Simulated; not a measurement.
**C3H5F3O: trial inputs and their diagnosis**

3 inputs were typed for C3H5F3O. Each is run as it stands; the log then has to tell whether the result can be used.

Computed with an electronic-structure code, Gaussian basis. Level: the settings change from run to run.

**1. The geometry**

The geometry comes from an earlier relaxation with PBE0-D4 in a triple-zeta def2 set; it is a stationary point, not always the lowest conformer.

SMILES `CC(F)OC(F)F`, 12 atoms, charge 0, spin multiplicity 1.

Atoms are counted from 1 here; the program's logs count them from 0.

Bond lengths: C1–C2 1.497 Å, C1–H8 1.090 Å, C1–H9 1.091 Å, C1–H10 1.090 Å, C2–F3 1.382 Å, C2–O4 1.394 Å, C2–H11 1.095 Å, O4–C5 1.365 Å, C5–F6 1.333 Å, C5–F7 1.356 Å, C5–H12 1.094 Å. Angles: C2–C1–H8 109.6°, C2–C1–H9 109.5°, C2–C1–H10 109.9°, H8–C1–H9 109.4°, H8–C1–H10 109.2°, H9–C1–H10 109.2°, C1–C2–F3 109.9°, C1–C2–O4 108.6°, C1–C2–H11 113.0°, F3–C2–O4 108.6°, F3–C2–H11 106.2°, O4–C2–H11 110.4°, C2–O4–C5 115.2°, O4–C5–F6 106.9°, O4–C5–F7 110.3°, O4–C5–H12 113.5°, F6–C5–F7 107.7°, F6–C5–H12 110.1° and more.

**2. Try 1**

in.yaml reads:

```yaml
crystal:
  periodic: [false, false, false]
  atoms:
    - {symbol: C, position_ang: [0.477726, -1.552482, 0.786147]}
    - {symbol: C, position_ang: [0.281411, -0.469419, -0.227753]}
    - {symbol: F, position_ang: [-0.343026, -0.982896, -1.348199]}
    - {symbol: O, position_ang: [-0.537068, 0.514107, 0.325835]}
    - {symbol: C, position_ang: [-0.640464, 1.663521, -0.402997]}
    - {symbol: F, position_ang: [-1.604416, 2.393356, 0.159047]}
    - {symbol: F, position_ang: [0.512035, 2.373576, -0.328535]}
    - {symbol: H, position_ang: [1.067887, -2.358919, 0.351307]}
    - {symbol: H, position_ang: [-0.492885, -1.940611, 1.097531]}
    - {symbol: H, position_ang: [0.999954, -1.154582, 1.656549]}
    - {symbol: H, position_ang: [1.223350, -0.032097, -0.575774]}
    - {symbol: H, position_ang: [-0.867607, 1.491348, -1.459160]}
basis:
  gaussian: {orbitals: pcseg-2}
hamiltonian: {xc: {name: HF}}
correlation: {method: mp2, frozen_orbitals: {C: 0}}
```

Run with:

```console
$ dft run in.yaml --threads 4 --pin off --events-out ev --progress --plain --max-ram 11315MiB
```

Output:

```text
Functional definition: HF
  name "HF"
  cite "Fock, Z. Phys. 61, 126 (1930) doi:10.1007/BF01340294"
  parent pbe
  exchange = exact_x
  correlation = 0
Error: "frozen_orbitals" has no count for F
```

It took 0.05 s on 4 threads of Arm Neoverse V1, shared host.

Diagnosis: The program refused the input. Frozen orbitals are typed for one element alone, and the program wants a count for each. Cure: leave frozen_orbitals out, or give every element a count that its core really has.

**3. Try 2**

in.yaml reads:

```yaml
crystal:
  periodic: [false, false, false]
  atoms:
    - {symbol: C, position_ang: [0.477726, -1.552482, 0.786147]}
    - {symbol: C, position_ang: [0.281411, -0.469419, -0.227753]}
    - {symbol: F, position_ang: [-0.343026, -0.982896, -1.348199]}
    - {symbol: O, position_ang: [-0.537068, 0.514107, 0.325835]}
    - {symbol: C, position_ang: [-0.640464, 1.663521, -0.402997]}
    - {symbol: F, position_ang: [-1.604416, 2.393356, 0.159047]}
    - {symbol: F, position_ang: [1.067887, -2.358919, 0.351307]}
    - {symbol: H, position_ang: [1.067887, -2.358919, 0.351307]}
    - {symbol: H, position_ang: [-0.492885, -1.940611, 1.097531]}
    - {symbol: H, position_ang: [0.999954, -1.154582, 1.656549]}
    - {symbol: H, position_ang: [1.223350, -0.032097, -0.575774]}
    - {symbol: H, position_ang: [-0.867607, 1.491348, -1.459160]}
basis:
  gaussian: {orbitals: "6-31G*"}
magnetization: {spin_polarized: true, initial_magnetization: 0}
hamiltonian: {xc: {name: B97}}
output: {forces: true}
```

Same command.

Output:

```text
Error: two nuclei lie on one point
```

Run time: 0.05 s. Hardware: 4 threads of Arm Neoverse V1, shared host.

What is wrong: The program refused the input. One atom was put on top of another. The shortest distance is 0.00 Å (F7–H8), against 1.09 Å in the relaxed molecule. To mend it, restore the atom's position.

**4. Try 3**

in.yaml reads:

```yaml
crystal:
  periodic: [false, false, false]
  atoms:
    - {symbol: C, position_ang: [0.458617, -1.490382, 0.754701]}
    - {symbol: C, position_ang: [0.270155, -0.450642, -0.218643]}
    - {symbol: F, position_ang: [-0.329305, -0.943580, -1.294271]}
    - {symbol: O, position_ang: [-0.515585, 0.493543, 0.312801]}
    - {symbol: C, position_ang: [-0.614845, 1.596980, -0.386877]}
    - {symbol: F, position_ang: [-1.540239, 2.297622, 0.152686]}
    - {symbol: F, position_ang: [0.491554, 2.278633, -0.315393]}
    - {symbol: H, position_ang: [1.025172, -2.264563, 0.337255]}
    - {symbol: H, position_ang: [-0.473169, -1.862986, 1.053630]}
    - {symbol: H, position_ang: [0.959956, -1.108399, 1.590287]}
    - {symbol: H, position_ang: [1.174416, -0.030813, -0.552743]}
    - {symbol: H, position_ang: [-0.832903, 1.431694, -1.400793]}
basis:
  gaussian: {orbitals: def2-mTZVP, final_grid: {core_spheres: 1, valence_spheres: 1, degree: 1}}
hamiltonian: {xc: {name: PBE}}
accuracy: high
output: {forces: true}
```

Launched as before.

Output, shortened:

```text
Functional definition: PBE
  name "PBE"
  cite "Perdew, Burke & Ernzerhof, Phys. Rev. Lett. 77, 3865 (1996) doi:10.1103/PhysRevLett.77.3865"
  parent pbe
[...]
3170 factors; integrals over basis functions are off by at most 1.8e-8 eV
[...]
mean field -13410.00824160 eV, -492.8087132486 hartree, gradient 2.3e-8 eV, S^2 0.000000; 0 other end points of the search recorded, 0 dependent functions left out
[...]
reference -13410.00824180 eV, -492.8087132560 hartree; 29, 29 occupied and 124, 124 virtual orbitals, 3170 factors
Total energy: -13410.00824180 eV, -492.8087132560 hartree
Atom 0 at     0.458617    -1.490382     0.754701 Å, force    18.850176    14.493904   -22.001246 eV/Å
Atom 1 at     0.270155    -0.450642    -0.218643 Å, force   -54.786292   -69.285603    24.567134 eV/Å
Atom 2 at    -0.329305    -0.943580    -1.294271 Å, force    20.514422     2.300145    53.971270 eV/Å
Atom 3 at    -0.515585     0.493543     0.312801 Å, force    64.897534    39.599004  -119.419660 eV/Å
Atom 4 at    -0.614845     1.596980    -0.386877 Å, force     8.342360    65.800086    43.787241 eV/Å
Atom 5 at    -1.540239     2.297622     0.152686 Å, force    -8.360864   -18.620250    -7.138356 eV/Å
Atom 6 at     0.491554     2.278633    -0.315393 Å, force   -34.211547   -28.804342    27.653306 eV/Å
Atom 7 at     1.025172    -2.264563     0.337255 Å, force    -4.326531    -7.420393     3.135740 eV/Å
Atom 8 at    -0.473169    -1.862986     1.053630 Å, force    -2.902788     0.419224     0.275135 eV/Å
Atom 9 at     0.959956    -1.108399     1.590287 Å, force    -1.844598     7.498455    -2.414535 eV/Å
Atom 10 at     1.174416    -0.030813    -0.552743 Å, force     5.850938    -9.919281    -4.181283 eV/Å
Atom 11 at    -0.832903     1.431694    -1.400793 Å, force   -12.022807     3.939050     1.765254 eV/Å
Dipole moment:     0.211981    -0.458936    -0.623034 e Å
```

Run time: 5.5 s. Hardware: 4 threads of Arm Neoverse V1, shared host; peak memory 0.54 GiB.

**Diagnosis.** The run converged, but a converged run isn't a right one. The integration grid is far too coarse. Its coordinates are also moved off the relaxed structure (shortest distance 1.05 Å, against 1.09 Å), and have to be restored too. Its energy carries the error of the grid. Cure: drop final_grid and take the default grid.

**5. How the tries ended**

| try | level | ended | cause | time |
| --- | --- | --- | --- | --- |
| 1 | MP2/pcseg-2 | refused | frozen orbitals are typed for one element alone, and the program wants a count for each | 0.05 s |
| 2 | B97/6-31G* | refused | one atom was put on top of another | 0.05 s |
| 3 | PBE/def2-mTZVP | converged | the integration grid is far too coarse | 5.5 s |

**Reading.** 2 refused, 1 converged. A refusal costs next to no computing time. The dangerous case is the input that converges on a wrong geometry, charge, spin, basis or grid: often only a look at the input shows it.
